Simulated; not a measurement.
# CO2: field gradients as cell or settings change

Aim: follow the field gradients at the nuclei of CO2 through further changes. The cell is a structure deposited in the COD. Its positions were relaxed in an earlier run. Planned: a check of algorithm with method with width; a check of magnetization with lower_state_search; a check of dispersion with algorithm; equal xy, yz and zx shear strains of +1 %.

Method: DFT, PBE, plane-wave PAW, default files, scalar-relativistic, as far as a step names no other.

### Step 1. Starting point

It takes space group Pa-3 (No. 205, cubic). Conventional cell: a = 5.620 Å, b = 5.620 Å, c = 5.620 Å, α = 90.00°, β = 90.00°, γ = 90.00°. C (site symmetry -3) is surrounded by 2 O at 1.17 Å. Around O (site symmetry 3) lie 1 C at 1.17 Å.

Structure file:

```xyz
12
Lattice="5.6200 0.0000 0.0000 0.0000 5.6200 0.0000 0.0000 0.0000 5.6200" Properties=species:S:1:pos:R:3 pbc="T T T"
C     0.0000    0.0000    0.0000
C     2.8100    0.0000    2.8100
C     2.8100    2.8100    0.0000
C     0.0000    2.8100    2.8100
O     0.6745    0.6745    0.6745
O     2.1355    4.9455    3.4845
O     3.4845    2.1355    4.9455
O     4.9455    3.4845    2.1355
O     4.9455    4.9455    4.9455
O     3.4845    0.6745    2.1355
O     2.1355    3.4845    0.6745
O     0.6745    2.1355    3.4845
```

The earlier run gave: gap on the mesh 6.79 eV, largest force 0.019 eV/Å, pressure 1.4 GPa.

The printed gradients, by site:

| site | atoms | first shell | V_zz (10²¹ V/m²) | η | C_Q (MHz) |
| --- | --- | --- | --- | --- | --- |
| C | 1, 2, 3, 4 | 2 O at 1.17 Å, angle 180° | -2.93 | 0.00 | – |
| O | 5, 6, 7, 8, … | 1 C at 1.17 Å | 7.17 | 0.00 | -4.44 (¹⁷O) |

C_Q = eQV_zz/h, which is 24.18 MHz for Q = 1 b and V_zz = 10²¹ V/m²; η = (V_xx − V_yy)/V_zz. Q values from Pyykkö, Mol. Phys. 116, 1328 (2018). A dash under C_Q marks elements without a common quadrupolar isotope.

### Step 2. Settings changed: scf.algorithm = density_mixing, scf.occupations.method = gaussian, scf.occupations.width = 0.025

input.yaml

```yaml
crystal:
  lattice:
    - [5.62, 0.0, 0.0]
    - [0.0, 5.62, 0.0]
    - [0.0, 0.0, 5.62]
  atoms:
    - { symbol: C, position: [0.0, 0.0, 0.0] }
    - { symbol: C, position: [0.5, 0.0, 0.5] }
    - { symbol: C, position: [0.5, 0.5, 0.0] }
    - { symbol: C, position: [0.0, 0.5, 0.5] }
    - { symbol: O, position: [0.1200165074, 0.1200165074, 0.1200165074] }
    - { symbol: O, position: [0.3799834926, 0.8799834926, 0.6200165074] }
    - { symbol: O, position: [0.6200165074, 0.3799834926, 0.8799834926] }
    - { symbol: O, position: [0.8799834926, 0.6200165074, 0.3799834926] }
    - { symbol: O, position: [0.8799834926, 0.8799834926, 0.8799834926] }
    - { symbol: O, position: [0.6200165074, 0.1200165074, 0.3799834926] }
    - { symbol: O, position: [0.3799834926, 0.6200165074, 0.1200165074] }
    - { symbol: O, position: [0.1200165074, 0.3799834926, 0.6200165074] }
kpoints:
  mp_grid: { grid: [4, 4, 4] }
scf:
  occupations: { method: gaussian, width: 0.025 }
  algorithm: density_mixing
hamiltonian:
  xc: pbe
  pseudopotentials: { kind: paw }
output:
  forces: true
  stress: true
  populations: true
  efg: { quadrupole_moments_barn: { O: -0.02558 }, contact_densities: true }
```

Command:

```
dft run input.yaml --threads 1 --pin off --max-ram 2560MiB --backend cpu --events-out ev --progress --plain --runs-dir out
```

The program printed:

```text
Warning: RAYON_NUM_THREADS=1 ignored (pool sized by the plan → 1); use --threads N
Engine: dft, aarch64-unknown-linux-gnu
Pseudopotentials: kind: paw
Pseudopotential: C, paw, valence charge 4, recommended cutoff 420 eV (normal), C.paw
Pseudopotential: O, paw, valence charge 6, recommended cutoff 420 eV (normal), O.paw
Functional definition: PBE
  parameter kappa = 0.804
  parameter beta = 0.06672455060314922
  exchange = pbe_x(kappa = kappa, mu = beta*pi^2/3)
  correlation = pbe_c(beta = beta)
Crystal: 12 atoms, lattice volume = 177.504 Å³
Basis set: ecut = 420 eV, 3431 PW (Γ), exchange–correlation on 80×80×80 points (8 copies of the dense FFT grid, shifted against one another)
Bands: 44, of which v1, the nominal top of the filled ones, is band 32 counted from 1 (31 counted from 0)
Symmetry: 24 space group operations
Space group: Pa-3 (ITA 205), of the structure as read, at distance tolerance 5.6e-5 Å
k-points: 11 of 64
Non-local potential: C, projectors of the file, l = 0: 2, l = 1: 2, l = 2: 1
Non-local potential: O, projectors of the file, l = 0: 2, l = 1: 2, l = 2: 1
PAW form: soft (Blöchl's): semilocal exchange-correlation on the pseudo side does not see the compensation charge
PAW one-centre angular grid: C, 110 points (default); XC on 64 Gauss nodes
PAW one-centre angular grid: O, 110 points (default); XC on 64 Gauss nodes
Initial density: superposition of atomic densities (neutral atoms: chi_scale 0, normalization atom), corrected by the library's trained network
Initial wavefunctions: pseudopotential atomic-orbital guess
Functional: x = pbe(κ = 0.804, μ = 0.2195149727645171), c = pbe(β = 0.06672455060314922)
SCF iter   1: F=—  HF=-5539.588196 eV  |F-HF|=—  |Δ(HF+E_count)|=         —  Δρ=5.62e-3  dr2=3.31e-2  ethr=1.77e-3  ⟨swp⟩=6.9  Hψ=2121  notcnv=0  defer=3
preconditioner: auto → Resta (q_TF=auto, 2.302 Å⁻¹)  ε∞=3.0  [insulator: Δε(μ)=6.751 eV  Ē_g=15.950 eV  σ=0.025 eV  W_gap=1.00  n_scr=32 (ndim 8)  ℏωp=22.3 eV  f_vac=0.175  D(μ)=0.00/eV (n_scr^D=0)  ε∞_Penn≈3.0]
SCF iter   2: F=—  HF=-5539.588856 eV  |F-HF|=—  |Δ(HF+E_count)|=   6.60e-4  Δρ=2.20e-3  dr2=3.10e-3  ethr=5.17e-5  ⟨swp⟩=2.0  Hψ=957  notcnv=0  defer=60
SCF iter   3: F=—  HF=-5539.590110 eV  |F-HF|=—  |Δ(HF+E_count)|=   1.25e-3  Δρ=1.10e-3  dr2=7.58e-4  ethr=4.85e-6  ⟨swp⟩=2.6  Hψ=831  notcnv=0  defer=60
SCF iter   4: F=—  HF=-5539.591151 eV  |F-HF|=—  |Δ(HF+E_count)|=   1.04e-3  Δρ=2.47e-4  dr2=6.58e-5  ethr=1.18e-6  ⟨swp⟩=2.0  Hψ=620  notcnv=0  defer=60
SCF iter   5: F=—  HF=-5539.591225 eV  |F-HF|=—  |Δ(HF+E_count)|=   7.43e-5  Δρ=3.47e-5  dr2=2.85e-6  ethr=1.03e-7  ⟨swp⟩=2.8  Hψ=792  notcnv=0  defer=60
SCF iter   6: F=—  HF=-5539.591229 eV  |F-HF|=—  |Δ(HF+E_count)|=   3.53e-6  Δρ=8.41e-6  dr2=1.11e-7  ethr=4.45e-9  ⟨swp⟩=2.1  Hψ=619  notcnv=0  defer=60
SCF iter   7: F=-5539.591229 eV  HF=-5539.591229 eV  |F-HF|=5.23e-9  |Δ(HF+E_count)|=   2.78e-7  Δρ=1.33e-6  dr2=2.30e-9  ethr=1.56e-10  ⟨swp⟩=9.2  Hψ=2037  notcnv=0
SCF 1 converged in 7 iterations: F = -5539.591229 eV  dr2 = 2.30e-9
SCF converged after 7 iterations
Free energy (F): -5539.591229 eV
Harris-Foulkes:  -5539.591229 eV  (|F-HF|=5.23e-9)
Internal energy: -5539.591229 eV  (E = F + TS)
E sigma→0 (E₀):  -5539.591229 eV
Fermi energy:    1.252446 eV
--- Per-component energies (eV) ---
  E_band       = -595.855197
  E_kinetic    = 1741.463545
  E_local      = -4802.203321  (includes V_loc(G=0)·N_el)
  E_nonlocal   = 500.026039
  E_hartree    = 1624.097236
  E_xc         = -766.007865
  E_vxc        = -968.099189  (∫ρ·V_xc dr)
  E_paw        = -1663.578477  (= ΣΔE_a)
  E_vpaw       = -315.256162  (= ΣTr[D̂ρ^β])
  E_aug_tail   = 0.019655  (compensation charges beyond the density's cutoff)
  E_ewald      = -2173.408040
  E_smearing   = -0.000000  (= −TS)
  E_closure    = -0.000000  (closes the sum)
  Σ components = -5539.591229   (vs F -5539.591229, Δ=0.00e0)
--- Forces (eV/Å), atoms counted from 1 ---
  atom   1  C      0.00000000    -0.00000000    -0.00000000
  atom   2  C      0.00000000    -0.00000000     0.00000000
  atom   3  C     -0.00000000    -0.00000000     0.00000000
  atom   4  C      0.00000000    -0.00000000    -0.00000000
  atom   5  O      0.01093774     0.01093774     0.01093774
  atom   6  O     -0.01093774    -0.01093774     0.01093774
  atom   7  O      0.01093774    -0.01093774    -0.01093774
  atom   8  O     -0.01093774     0.01093774    -0.01093774
  atom   9  O     -0.01093774    -0.01093774    -0.01093774
  atom  10  O      0.01093774     0.01093774    -0.01093774
  atom  11  O     -0.01093774     0.01093774     0.01093774
  atom  12  O      0.01093774    -0.01093774     0.01093774
  max |Σ_I F_I| component: 6.94e-18 eV/Å
--- Stress (GPa, compression-positive) ---
        1.387784       0.000000       0.000000
        0.000000       1.387784       0.000000
        0.000000       0.000000       1.387784
  P = ⅓ Tr σ = 1.3878 GPa (13.878 kbar)
--- PAW observables at the nuclei: V_zz in 10²¹ V/m², potentials from the cell's mean, atoms counted from 1 ---
  atom   1  C  V_zz =    -2.925159   η = 0.0000   by run symmetry: allowed
            electrostatic potential = -404.528518 V   contact ρ = 869.148118 e/Å³
  atom   2  C  V_zz =    -2.925159   η = 0.0000   by run symmetry: allowed
            electrostatic potential = -404.528518 V   contact ρ = 869.148118 e/Å³
  atom   3  C  V_zz =    -2.925159   η = 0.0000   by run symmetry: allowed
            electrostatic potential = -404.528518 V   contact ρ = 869.148118 e/Å³
  atom   4  C  V_zz =    -2.925159   η = 0.0000   by run symmetry: allowed
            electrostatic potential = -404.528518 V   contact ρ = 869.148118 e/Å³
  atom   5  O  V_zz =    +7.173784   η = 0.0000   by run symmetry: allowed   C_q = -4.4371 MHz
            electrostatic potential = -613.744407 V   contact ρ = 2159.340169 e/Å³
  atom   6  O  V_zz =    +7.173784   η = 0.0000   by run symmetry: allowed   C_q = -4.4371 MHz
            electrostatic potential = -613.744407 V   contact ρ = 2159.340169 e/Å³
  atom   7  O  V_zz =    +7.173784   η = 0.0000   by run symmetry: allowed   C_q = -4.4371 MHz
            electrostatic potential = -613.744407 V   contact ρ = 2159.340169 e/Å³
  atom   8  O  V_zz =    +7.173784   η = 0.0000   by run symmetry: allowed   C_q = -4.4371 MHz
            electrostatic potential = -613.744407 V   contact ρ = 2159.340169 e/Å³
  atom   9  O  V_zz =    +7.173784   η = 0.0000   by run symmetry: allowed   C_q = -4.4371 MHz
            electrostatic potential = -613.744407 V   contact ρ = 2159.340169 e/Å³
  atom  10  O  V_zz =    +7.173784   η = 0.0000   by run symmetry: allowed   C_q = -4.4371 MHz
            electrostatic potential = -613.744407 V   contact ρ = 2159.340169 e/Å³
  atom  11  O  V_zz =    +7.173784   η = 0.0000   by run symmetry: allowed   C_q = -4.4371 MHz
            electrostatic potential = -613.744407 V   contact ρ = 2159.340169 e/Å³
  atom  12  O  V_zz =    +7.173784   η = 0.0000   by run symmetry: allowed   C_q = -4.4371 MHz
            electrostatic potential = -613.744407 V   contact ρ = 2159.340169 e/Å³
--- Band table (eV; the first three rows and the last of 11) ---
  k-point 0: bands = ["-22.6353", "-22.4263", "-22.4263", "-22.4263", "-21.5156", "-21.5156", "-21.5156", "-21.4616", "-7.3998", "-7.3998", "-7.3998", "-7.2176", "-6.8054", "-6.8054", "-6.8054", "-6.0738", "-6.0738", "-6.0114", "-5.9226", "-5.9226", "-5.9226", "-5.4761", "-5.4761", "-5.4761", "-2.8776", "-2.8776", "-2.8776", "-2.3353", "-2.3353", "-2.3353", "-2.1434", "-2.1434", "4.6482", "5.8804", "5.8804", "5.8804", "6.1388", "6.1388", "6.7127", "6.7127", "6.7127", "8.7291", "8.7291", "8.7291"]
  k-point 1: bands = ["-22.6066", "-22.4590", "-22.4261", "-22.4261", "-21.5141", "-21.5138", "-21.5078", "-21.4697", "-7.4519", "-7.4469", "-7.4355", "-7.3307", "-6.6617", "-6.6511", "-6.6132", "-6.1395", "-6.0659", "-6.0042", "-5.9683", "-5.9601", "-5.8675", "-5.6288", "-5.5583", "-5.5360", "-2.7782", "-2.7734", "-2.7645", "-2.3708", "-2.3685", "-2.2952", "-2.2423", "-2.1615", "5.0484", "5.8241", "5.9639", "5.9945", "5.9959", "6.1779", "6.5737", "6.6186", "6.6370", "7.7318", "9.0018", "9.0120"]
  k-point 2: bands = ["-22.5347", "-22.5347", "-22.4259", "-22.4259", "-21.5123", "-21.5123", "-21.4888", "-21.4888", "-7.4759", "-7.4759", "-7.4508", "-7.4508", "-6.4367", "-6.4367", "-6.3801", "-6.3801", "-6.0425", "-6.0425", "-6.0066", "-6.0066", "-5.7530", "-5.7530", "-5.6744", "-5.6744", "-2.6409", "-2.6409", "-2.4964", "-2.4964", "-2.4366", "-2.4366", "-2.2168", "-2.2168", "5.8201", "5.8201", "6.0238", "6.0238", "6.2683", "6.2683", "6.3281", "6.3281", "6.5132", "6.5132", "9.3606", "9.3606"]
  k-point 10: bands = ["-22.4780", "-22.4780", "-22.4780", "-22.4780", "-21.5036", "-21.5036", "-21.5036", "-21.5036", "-7.3511", "-7.3511", "-7.3511", "-7.3511", "-6.8471", "-6.8471", "-6.8471", "-6.8471", "-5.7086", "-5.7086", "-5.7086", "-5.7086", "-5.6631", "-5.6631", "-5.6631", "-5.6631", "-2.4652", "-2.4652", "-2.4652", "-2.4652", "-2.4536", "-2.4536", "-2.4536", "-2.4536", "5.8168", "5.8168", "5.8168", "5.8168", "6.7092", "6.7092", "6.7092", "6.7092", "7.5448", "7.5448", "7.5448", "7.5448"]
--- Löwdin populations: 12 sites ---
  site symbol       q [e]
     0      C      3.2224
     1      C      3.2224
     2      C      3.2224
     3      C      3.2224
     4      O      6.2745
     5      O      6.2745
     6      O      6.2745
     7      O      6.2745
     8      O      6.2745
     9      O      6.2745
    10      O      6.2745
    11      O      6.2745
  spilling = 0.014291 (of n_electrons = 64.000000)
```

Wall time 5.5 s (1 thread of Arm Neoverse V2, shared host); peak memory 0.42 GiB.

The run ends with gap on the mesh 6.79 eV, largest force 0.019 eV/Å, pressure 1.4 GPa.

Against step 1 (V_zz in 10²¹ V/m²):

```
site       atoms  V_zz, PBE relaxed  V_zz, new settings  η, PBE relaxed  η, new settings
   C  1, 2, 3, …              -2.93               -2.93            0.00             0.00
   O  5, 6, 7, …               7.17                7.17            0.00             0.00
```

The sizes of the gradients above 0.15 moved by less than 0.1 % at any site. The free energy stayed within 0.1 meV/atom.

[end of part 1 of 4]
